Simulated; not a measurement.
# C3H9CuFP: single points with varied inputs

How do the results and run time of C3H9CuFP respond when the settings are drawn wide?

Program: an electronic-structure code, Gaussian basis. Level of theory: the settings change from run to run. These are calculated values, not measurements.

## (1) The geometry

The structure was relaxed beforehand with PBE0-D4 in a triple-zeta def2 set.

SMILES `C[P+](C)(C)[Cu-][F]`, 15 atoms, charge 0, spin multiplicity 1.

Atoms are counted from 1 here; the program's logs count them from 0.

Bond lengths: C1–P2 1.820 Å, C1–H7 1.093 Å, C1–H8 1.091 Å, C1–H9 1.091 Å, P2–C3 1.820 Å, P2–C4 1.820 Å, P2–Cu5 2.141 Å, C3–H10 1.091 Å, C3–H11 1.093 Å, C3–H12 1.091 Å, C4–H13 1.091 Å, C4–H14 1.093 Å, C4–H15 1.091 Å, Cu5–F6 1.773 Å. Angles: P2–C1–H7 111.2°, P2–C1–H8 109.5°, P2–C1–H9 109.5°, H7–C1–H8 109.3°, H7–C1–H9 109.3°, H8–C1–H9 108.0°, C1–P2–C3 103.1°, C1–P2–C4 103.1°, C1–P2–Cu5 115.3°, C3–P2–C4 103.1°, C3–P2–Cu5 115.3°, C4–P2–Cu5 115.3°, P2–C3–H10 109.5°, P2–C3–H11 111.2°, P2–C3–H12 109.5°, H10–C3–H11 109.3°, H10–C3–H12 108.0°, H11–C3–H12 109.3° and more.

## (2) B2PLYP/ANO-RCC-VTZP

Set apart from the defaults: coordinates scaled by 1.12.

in.yaml

```yaml
crystal:
  periodic: [false, false, false]
  atoms:
    - {symbol: C, position_ang: [-0.728019, -0.646959, 1.651111]}
    - {symbol: P, position_ang: [-0.051052, 0.340430, 0.001129]}
    - {symbol: C, position_ang: [1.897088, -0.247291, -0.121263]}
    - {symbol: C, position_ang: [-0.934480, -0.667691, -1.534737]}
    - {symbol: Cu, position_ang: [-0.407222, 2.712072, 0.008571]}
    - {symbol: F, position_ang: [-0.702397, 4.676286, 0.014598]}
    - {symbol: H, position_ang: [-0.508659, -1.848217, 1.569697]}
    - {symbol: H, position_ang: [-1.930088, -0.463179, 1.770798]}
    - {symbol: H, position_ang: [-0.176222, -0.202255, 2.646513]}
    - {symbol: H, position_ang: [2.392281, 0.195705, -1.146739]}
    - {symbol: H, position_ang: [1.992719, -1.467382, -0.120255]}
    - {symbol: H, position_ang: [2.519713, 0.207329, 0.826751]}
    - {symbol: H, position_ang: [-0.515580, -0.236898, -2.598698]}
    - {symbol: H, position_ang: [-0.706053, -1.868076, -1.466387]}
    - {symbol: H, position_ang: [-2.142018, -0.483874, -1.501090]}
basis:
  gaussian: {orbitals: ANO-RCC-VTZP}
hamiltonian: {xc: {name: B2PLYP}}
```

Command:

```console
dft run in.yaml --threads 2 --pin off --events-out ev --progress --plain --max-ram 20480MiB --backend cuda --devices 0, --max-vram 18GiB
```

What it wrote:

```text
Functional definition: B2PLYP
  name "B2PLYP"
  cite "Grimme, J. Chem. Phys. 124, 034108 (2006) doi:10.1063/1.2148954"
  cite "Becke, Phys. Rev. A 38, 3098 (1988) doi:10.1103/PhysRevA.38.3098"
  cite "Lee, Yang & Parr, Phys. Rev. B 37, 785 (1988) doi:10.1103/PhysRevB.37.785"
  parameter a = 0.53
  parameter c = 0.27
  exchange = (1 - a)*b88_x + a*exact_x
  correlation = (1 - c)*lyp_c + c*(mp2_os + mp2_ss)
2019 factors; integrals over basis functions are off by at most 1.1e-3 eV
mean field evaluation 1: about -60280.7555 eV, gradient 8.6e1 eV
mean field evaluation 2: about -60281.0875 eV, gradient 8.6e1 eV
mean field evaluation 4: about -60288.8048 eV, gradient 4.3e1 eV
mean field evaluation 8: about -60291.9085 eV, gradient 1.9e0 eV
mean field evaluation 16: about -60291.9440 eV, gradient 1.1e-3 eV
mean field evaluation 32: about -60262.4312 eV, gradient 8.1e1 eV
mean field -60291.94399433 eV, -2215.6880744441 hartree, gradient 7.2e-6 eV, S^2 0.000000; 0 other end points of the search recorded, 0 dependent functions left out
14 core orbitals not correlated: weight in the atoms' cores, before any rotation towards them, 1.000 or more for the frozen orbitals, at most 0.000 for the correlated occupied ones
reference -60291.94424438 eV, -2215.6880836335 hartree; 26, 26 occupied and 299, 299 virtual orbitals, 2019 factors
second order -63.62210714 eV of doubles, -0.00000000 eV of singles
Total energy: -60309.12221331 eV, -2216.3193623479 hartree
Relativity: scalar
```

Run time: 9 s. Hardware: 1 × H100 (card shared with other runs) with 2 threads of AMD EPYC 7R13, shared host; peak host memory 1.8 GiB.

## (3) SVWN5/6-31G*

in.yaml

```yaml
crystal:
  periodic: [false, false, false]
  atoms:
    - {symbol: C, position_ang: [-0.650017, -0.577642, 1.474207]}
    - {symbol: P, position_ang: [-0.045582, 0.303955, 0.001008]}
    - {symbol: C, position_ang: [1.693828, -0.220795, -0.108270]}
    - {symbol: C, position_ang: [-0.834357, -0.596152, -1.370301]}
    - {symbol: Cu, position_ang: [-0.363591, 2.421493, 0.007653]}
    - {symbol: F, position_ang: [-0.627140, 4.175255, 0.013034]}
    - {symbol: H, position_ang: [-0.454160, -1.650194, 1.401515]}
    - {symbol: H, position_ang: [-1.723293, -0.413552, 1.581070]}
    - {symbol: H, position_ang: [-0.157341, -0.180585, 2.362958]}
    - {symbol: H, position_ang: [2.135965, 0.174737, -1.023874]}
    - {symbol: H, position_ang: [1.779213, -1.310163, -0.107370]}
    - {symbol: H, position_ang: [2.249744, 0.185115, 0.738170]}
    - {symbol: H, position_ang: [-0.460339, -0.211516, -2.320266]}
    - {symbol: H, position_ang: [-0.630405, -1.667925, -1.309274]}
    - {symbol: H, position_ang: [-1.912516, -0.432031, -1.340259]}
basis:
  gaussian: {orbitals: "6-31G*"}
hamiltonian: {xc: {name: SVWN5}}
output: {forces: true}
```

Command:

```console
dft run in.yaml --threads 2 --pin off --events-out ev --progress --plain --max-ram 20480MiB --backend cpu
```

What it wrote, shortened:

```text
Functional definition: SVWN5
  name "SVWN5"
  cite "Dirac, Proc. Camb. Phil. Soc. 26, 376 (1930) doi:10.1017/S0305004100016108"
  cite "Slater, Phys. Rev. 81, 385 (1951) doi:10.1103/PhysRev.81.385"
  cite "Vosko, Wilk & Nusair, Can. J. Phys. 58, 1200 (1980) doi:10.1139/p80-159"
[...]
1605 factors; their error is unknown
[...]
mean field -59740.27030975 eV, -2195.4144404739 hartree, gradient 1.9e-5 eV, S^2 0.000000; 0 other end points of the search recorded, 0 dependent functions left out
[...]
reference -59740.27035704 eV, -2195.4144422115 hartree; 40, 40 occupied and 93, 93 virtual orbitals, 1605 factors
Total energy: -59740.27035704 eV, -2195.4144422115 hartree
Atom 0 at    -0.650017    -0.577642     1.474207 Å, force     0.157939     0.248068    -0.390550 eV/Å
Atom 1 at    -0.045582     0.303955     0.001008 Å, force    -0.260547     1.734635     0.005323 eV/Å
[...]
Atom 5 at    -0.627140     4.175255     0.013034 Å, force     0.334003    -2.222428    -0.006844 eV/Å
Atom 6 at    -0.454160    -1.650194     1.401515 Å, force     0.079064    -0.445554    -0.025677 eV/Å
Atom 7 at    -1.723293    -0.413552     1.581070 Å, force    -0.429812     0.058314     0.033204 eV/Å
Atom 8 at    -0.157341    -0.180585     2.362958 Å, force     0.206619     0.152958     0.350992 eV/Å
Atom 9 at     2.135965     0.174737    -1.023874 Å, force     0.169773     0.149821    -0.371535 eV/Å
Atom 10 at     1.779213    -1.310163    -0.107370 Å, force     0.040565    -0.451537     0.000065 eV/Å
Atom 11 at     2.249744     0.185115     0.738170 Å, force     0.216025     0.154172     0.344802 eV/Å
Atom 12 at    -0.460339    -0.211516    -2.320266 Å, force     0.159619     0.148127    -0.376652 eV/Å
Atom 13 at    -0.630405    -1.667925    -1.309274 Å, force     0.081976    -0.445343     0.021047 eV/Å
Atom 14 at    -1.912516    -0.432031    -1.340259 Å, force    -0.430582     0.058383     0.021796 eV/Å
Dipole moment:     0.220806    -1.470077    -0.004594 e Å
```

Run time: 2.3 s. Hardware: 2 threads of AMD EPYC 7R13, shared host.

Largest force 2.247 eV/Å, dipole 7.14 D.

## (4) revPBE0/def2-TZVPP

Set apart from the defaults: atoms shaken by 0.08 Å, a point charge of 0.50 e beside it, the search for lower states set to light.

in.yaml

```yaml
crystal:
  periodic: [false, false, false]
  atoms:
    - {symbol: C, position_ang: [-0.883299, -0.718747, 1.520369]}
    - {symbol: P, position_ang: [-0.039652, 0.299634, 0.039407]}
    - {symbol: C, position_ang: [1.714872, -0.228377, 0.057508]}
    - {symbol: C, position_ang: [-1.101624, -0.603423, -1.462851]}
    - {symbol: Cu, position_ang: [-0.338479, 2.468952, -0.050209]}
    - {symbol: F, position_ang: [-0.574785, 4.281187, 0.096558]}
    - {symbol: H, position_ang: [-0.521716, -1.538771, 1.397346]}
    - {symbol: H, position_ang: [-1.683984, -0.411296, 1.636738]}
    - {symbol: H, position_ang: [-0.151398, -0.153578, 2.365168]}
    - {symbol: H, position_ang: [2.090888, 0.291214, -0.968173]}
    - {symbol: H, position_ang: [1.668252, -1.312888, -0.025556]}
    - {symbol: H, position_ang: [2.290313, 0.419345, 0.861167]}
    - {symbol: H, position_ang: [-0.525957, -0.247183, -2.183529]}
    - {symbol: H, position_ang: [-0.675059, -1.636238, -1.316420]}
    - {symbol: H, position_ang: [-2.023661, -0.383337, -1.362296]}
basis:
  gaussian: {orbitals: def2-TZVPP, point_charges: [{charge: 0.50, position_ang: [6.691, -0.460, 0.924]}]}
hamiltonian: {xc: {name: revPBE0}}
scf: {lower_state_search: light}
output: {forces: true}
```

Command:

```console
dft run in.yaml --threads 2 --pin off --events-out ev --progress --plain --max-ram 20480MiB --backend cuda --devices 0, --max-vram 18GiB
```

What it wrote, shortened:

```text
Functional definition: revPBE0
  name "revPBE0"
  cite "Zhang & Yang, Phys. Rev. Lett. 80, 890 (1998) doi:10.1103/PhysRevLett.80.890"
  cite "Adamo & Barone, J. Chem. Phys. 110, 6158 (1999) doi:10.1063/1.478522"
  cite "Perdew, Burke & Ernzerhof, Phys. Rev. Lett. 77, 3865 (1996) doi:10.1103/PhysRevLett.77.3865"
[...]
2130 factors; their error is unknown
[...]
mean field -59896.64694964 eV, -2201.1611759939 hartree, gradient 2.7e-5 eV, S^2 0.000000; 0 other end points of the search recorded, 0 dependent functions left out
[...]
reference -59896.64700512 eV, -2201.1611780327 hartree; 40, 40 occupied and 316, 316 virtual orbitals, 2130 factors
Total energy: -59896.64700512 eV, -2201.1611780327 hartree
Atom 0 at    -0.883299    -0.718747     1.520369 Å, force    14.505447     8.661197     0.254657 eV/Å
[...]
Atom 5 at    -0.574785     4.281187     0.096558 Å, force     0.145522    -0.886196    -0.183654 eV/Å
Atom 6 at    -0.521716    -1.538771     1.397346 Å, force     3.016853   -10.228786    -1.129529 eV/Å
Atom 7 at    -1.683984    -0.411296     1.636738 Å, force   -14.060062     4.264396     1.891562 eV/Å
Atom 8 at    -0.151398    -0.153578     2.365168 Å, force    -2.162655    -1.745538    -1.605773 eV/Å
Atom 9 at     2.090888     0.291214    -0.968173 Å, force    -0.590961    -1.593841     2.134297 eV/Å
Atom 10 at     1.668252    -1.312888    -0.025556 Å, force     1.147436    -0.041087     0.493679 eV/Å
Atom 11 at     2.290313     0.419345     0.861167 Å, force    -1.203234    -2.090092    -1.217821 eV/Å
Atom 12 at    -0.525957    -0.247183    -2.183529 Å, force     1.494853     1.868509    -4.129288 eV/Å
Atom 13 at    -0.675059    -1.636238    -1.316420 Å, force    -1.521513     0.523413    -0.198130 eV/Å
Atom 14 at    -2.023661    -0.383337    -1.362296 Å, force    -6.421526     1.293780     0.546671 eV/Å
Dipole moment:     0.206667    -1.805584    -0.098362 e Å
```

It took 2.8 s on 1 × H100 (card shared with other runs) with 2 threads of AMD EPYC 7R13, shared host; peak host memory 0.97 GiB.

Largest force 16.896 eV/Å, dipole 8.74 D.

## (5) r2SCAN0/aug-cc-pVDZ

This run has D3(BJ) dispersion.

in.yaml

```yaml
crystal:
  periodic: [false, false, false]
  atoms:
    - {symbol: C, position_ang: [-0.650017, -0.577642, 1.474207]}
    - {symbol: P, position_ang: [-0.045582, 0.303955, 0.001008]}
    - {symbol: C, position_ang: [1.693828, -0.220795, -0.108270]}
    - {symbol: C, position_ang: [-0.834357, -0.596152, -1.370301]}
    - {symbol: Cu, position_ang: [-0.363591, 2.421493, 0.007653]}
    - {symbol: F, position_ang: [-0.627140, 4.175255, 0.013034]}
    - {symbol: H, position_ang: [-0.454160, -1.650194, 1.401515]}
    - {symbol: H, position_ang: [-1.723293, -0.413552, 1.581070]}
    - {symbol: H, position_ang: [-0.157341, -0.180585, 2.362958]}
    - {symbol: H, position_ang: [2.135965, 0.174737, -1.023874]}
    - {symbol: H, position_ang: [1.779213, -1.310163, -0.107370]}
    - {symbol: H, position_ang: [2.249744, 0.185115, 0.738170]}
    - {symbol: H, position_ang: [-0.460339, -0.211516, -2.320266]}
    - {symbol: H, position_ang: [-0.630405, -1.667925, -1.309274]}
    - {symbol: H, position_ang: [-1.912516, -0.432031, -1.340259]}
basis:
  gaussian: {orbitals: aug-cc-pVDZ}
hamiltonian: {xc: {name: r2SCAN0}, dispersion: d3bj}
output: {forces: true}
```

Command:

```console
dft run in.yaml --threads 2 --pin off --events-out ev --progress --plain --max-ram 20480MiB --backend cpu
```

What it wrote, shortened:

```text
Warning: the engine holds no damping parameters fitted to this dispersion correction and functional, so the run takes those fitted to r2scan0 beside the three-body term, which d3bj leaves out (hamiltonian.dispersion, under Limitations)
Functional definition: r2SCAN0
  name "r2SCAN0"
  cite "Bursch, Neugebauer, Ehlert & Grimme, J. Chem. Phys. 156, 134105 (2022) doi:10.1063/5.0086040"
  cite "Furness, Kaplan, Ning, Perdew & Sun, J. Phys. Chem. Lett. 11, 8208 (2020) doi:10.1021/acs.jpclett.0c02405"
  cite "Furness, Kaplan, Ning, Perdew & Sun, J. Phys. Chem. Lett. 11, 9248 (2020) doi:10.1021/acs.jpclett.0c03077"
  parent r2scan
[...]
2597 factors; integrals over basis functions are off by at most 1.1e-3 eV
[...]
mean field -59902.26461078 eV, -2201.3676212328 hartree, gradient 1.8e-5 eV, S^2 0.000000; 0 other end points of the search recorded, 0 dependent functions left out
[...]
reference -59902.26463986 eV, -2201.3676223014 hartree; 40, 40 occupied and 219, 219 virtual orbitals, 2597 factors
[...]
Atom 4 at    -0.363591     2.421493     0.007653 Å, force    -0.015778     0.105369     0.000348 eV/Å
Atom 5 at    -0.627140     4.175255     0.013034 Å, force     0.013336    -0.088388    -0.000279 eV/Å
Atom 6 at    -0.454160    -1.650194     1.401515 Å, force     0.013967    -0.067908    -0.007813 eV/Å
Atom 7 at    -1.723293    -0.413552     1.581070 Å, force    -0.064519     0.004248     0.010154 eV/Å
Atom 8 at    -0.157341    -0.180585     2.362958 Å, force     0.028028     0.017985     0.056399 eV/Å
Atom 9 at     2.135965     0.174737    -1.023874 Å, force     0.031074     0.018843    -0.054474 eV/Å
Atom 10 at     1.779213    -1.310163    -0.107370 Å, force     0.002081    -0.069765     0.000356 eV/Å
Atom 11 at     2.249744     0.185115     0.738170 Å, force     0.037868     0.019559     0.049813 eV/Å
Atom 12 at    -0.460339    -0.211516    -2.320266 Å, force     0.020483     0.017334    -0.059718 eV/Å
Atom 13 at    -0.630405    -1.667925    -1.309274 Å, force     0.014948    -0.067800     0.006741 eV/Å
Atom 14 at    -1.912516    -0.432031    -1.340259 Å, force    -0.065355     0.004197    -0.001736 eV/Å
Dipole moment:     0.272833    -1.816297    -0.005658 e Å
```

Run time: 27 s. Hardware: 2 threads of AMD EPYC 7R13, shared host; peak memory 1.3 GiB.

Largest force 0.318 eV/Å, dipole 8.82 D.

(Continued in part 2 of 2.)
